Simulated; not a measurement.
# LaAlNi4 (Cmmm): the equilibrium volume

At what volume is LaAlNi4 (Cmmm) free of pressure?

Program: an electronic-structure code. Level of theory: DFT PBEsol, scalar-relativistic, plane waves, PAW. These are calculated values, not measurements.

1 further run of the same task is left out (it didn't finish). Runs told in other sessions of the task aren't counted.

**1. The system as given**

It takes space group Cmmm (No. 65, orthorhombic). The conventional cell has a = 5.168 Å, b = 8.477 Å, c = 4.040 Å, α = 90.00°, β = 90.00°, γ = 90.00°. Al (site symmetry mmm) is surrounded by 8 Ni at 2.48 Å. La (site symmetry mmm) is surrounded by 14 Ni at 2.80 to 3.20 Å. Ni (site symmetry m2m) is surrounded by 2 Al at 2.48 Å and 7 Ni at 2.49 to 2.92 Å and 3 La at 2.80 to 2.96 Å. Around Ni (site symmetry 2/m) lie 2 Al at 2.48 Å and 6 Ni at 2.49 to 2.58 Å.

Coordinates:

```xyz
6
Lattice="2.5838 -4.2384 0.0000 2.5838 4.2384 0.0000 0.0000 0.0000 4.0398" Properties=species:S:1:pos:R:3 pbc="T T T"
Al    0.0000    0.0000    2.0199
La    2.5838    0.0000    0.0000
Ni    2.5838    2.8022    0.0000
Ni    2.5838   -2.8022    0.0000
Ni    1.2919    2.1192    2.0199
Ni    1.2919   -2.1192    2.0199
```

The moments start at Ni 0.80 μB.

**2. At the starting volume (PBEsol, 4×4×4 mesh)**

Input file input.yaml:

```yaml
crystal:
  lattice:
    - [2.58382129, -4.23842017, 0.0]
    - [2.58382129, 4.23842017, 0.0]
    - [0.0, 0.0, 4.03980346]
  atoms:
    - { symbol: Al, position: [0.0, 0.0, 0.5] }
    - { symbol: La, position: [0.5, 0.5, 0.0] }
    - { symbol: Ni, position: [0.16943118, 0.83056882, 0.0], spin: 0.8 }
    - { symbol: Ni, position: [0.83056882, 0.16943118, 0.0], spin: 0.8 }
    - { symbol: Ni, position: [0.0, 0.5, 0.5], spin: 0.8 }
    - { symbol: Ni, position: [0.5, 0.0, 0.5], spin: 0.8 }
basis:
  ecutwfc: 420
kpoints:
  mp_grid: { grid: [4, 4, 4] }
hamiltonian:
  xc: pbesol
scf:
  occupations: { method: gaussian, width: 0.1 }
  lower_state_search: "off"
output:
  forces: true
  stress: true
  eigenvalues: true
  populations: true
magnetization:
  spin_polarized: true
```

On the command line:

```
dft run input.yaml --threads 8 --pin off --max-ram 14336MiB --backend cpu --events-out ev --progress --plain --runs-dir out
```

What it wrote (excerpt; [...] marks lines left out):

```text
Warning: RAYON_NUM_THREADS=8 ignored (pool sized by the plan → 8); use --threads N
La: projections on atomic orbitals take those of the free atom [Kr 4d10] 4f0 5s2 5p6 5d1 6s2, of charge +0.00 (hamiltonian.pseudopotentials.projection_atoms); the dataset's partial waves leave at most 1.9e-5 of an orbital's norm unspanned inside its sphere
[...]
Pseudopotentials: kind: paw
Pseudopotential: Al, paw, valence charge 3, recommended cutoff 420 eV (normal), Al.paw
Pseudopotential: La, paw, valence charge 11, recommended cutoff 420 eV (normal), La.paw
Pseudopotential: Ni, paw, valence charge 18, recommended cutoff 420 eV (normal), Ni.paw
Functional definition: PBEsol
[...]
Crystal: 6 atoms, lattice volume = 88.482 Å³
Basis set: ecut = 420 eV, 1727 PW (Γ), exchange–correlation on 72×72×60 points (8 copies of the dense FFT grid, shifted against one another)
Bands: 54, of which v1, the nominal top of the filled ones, is band 43 counted from 1 (42 counted from 0)
Symmetry: 8 space group operations
Space group: Cmmm (ITA 65), of the structure as read, at distance tolerance 4.5e-5 Å
Magnetic group: BNS 65.481 (UNI 579), of the structure as read, at distance tolerance 4.5e-5 Å
k-points: 21 of 64
[...]
Starting moments: Σ|m| = 3.2 μB on 4 of 6 sites
[...]
SCF iter   1: F=—  HF=-29908.482999 eV  |F-HF|=—  |Δ(HF+E_count)|=         —  Δρ=7.00e-2 (↑7.00e-2 ↓3.79e-2)  dr2=3.37e0  dr2_m=1.51e0  M=1.013 μB ∫|m|=1.446 μB  β_m=0.30  ethr=3.10e-3  ⟨swp⟩=5.9  Hψ=7855  notcnv=0
[...]
WARN: the starting moments were not kept: the SCF closed with an absolute magnetisation of 1.1e-5 μB, where they sum to 3.2 μB in size (4 sites). That is at most 0.1 of that sum. Measured as dr2_m measures the in/out step, that magnetisation stands 1.8e-11 eV from none, at or under the [...]
SCF converged after 23 iterations
an eigenvalue changed by more than its tolerance at an iteration that met the thresholds in force, so the SCF went on 1 time: the last check found none over its tolerance
Magnetization: 0.0000 μB (43.0000 up, 43.0000 down)
Absolute magnetization: 0.0000 μB (∫|ρ↑−ρ↓|, with the PAW one-centre terms)
Spin contamination: 0.0000 ħ² per cell (⟨S²⟩ above its minimum at these occupations)
Per-site moments (μB) at R_I (Å): [(4.941261768054592e-7, 1.0223670313025592), (1.0869533711831062e-6, 1.155898882265407), (-1.0303047017254057e-6, 1.0223670313025592), (-1.0303047018943056e-6, 1.0223670313025592), (-9.07165801901253e-7, 1.0238050976812323), (-9.07165800559407e-7, [...]
Free energy (F): -29908.394327 eV
[...]
E sigma→0 (E₀):  -29908.384461 eV
Entropy (-TS):   -0.019732 eV (-3.289 meV/atom)
Fermi energy:    14.761973 eV
[...]
--- Forces (eV/Å), atoms counted from 1 ---
  atom   1  Al     0.00000000     0.00000000     0.00000000
  atom   2  La     0.00000000     0.00000000     0.00000000
  atom   3  Ni     0.00000000    -0.04089103     0.00000000
  atom   4  Ni     0.00000000     0.04089103     0.00000000
  atom   5  Ni    -0.00000000    -0.00000000     0.00000000
  atom   6  Ni    -0.00000000     0.00000000     0.00000000
[...]
--- Stress (GPa, compression-positive) ---
       -4.047270       0.000000       0.000000
        0.000000      -3.052306       0.000000
        0.000000       0.000000      -3.762807
  P = ⅓ Tr σ = -3.6208 GPa (-36.208 kbar)
--- Band table (eV; the first three rows and the last of 42) ---
[...]
--- Löwdin populations: 6 sites ---
  site symbol       q [e]    m [muB]
     0     Al      3.5374     0.0000
     1     La     11.3206     0.0000
     2     Ni     17.6251    -0.0000
     3     Ni     17.6251    -0.0000
     4     Ni     17.6175    -0.0000
     5     Ni     17.6175    -0.0000
  spilling = 0.007638 (of n_electrons = 86.000000)
```

Wall time 5 s (8 threads of Arm Neoverse V1, shared host); peak memory 0.68 GiB.

In short: volume 14.747 Å³/atom, pressure -3.62 GPa, no gap, no moment left.

(Part 1 of 2 ends here.)
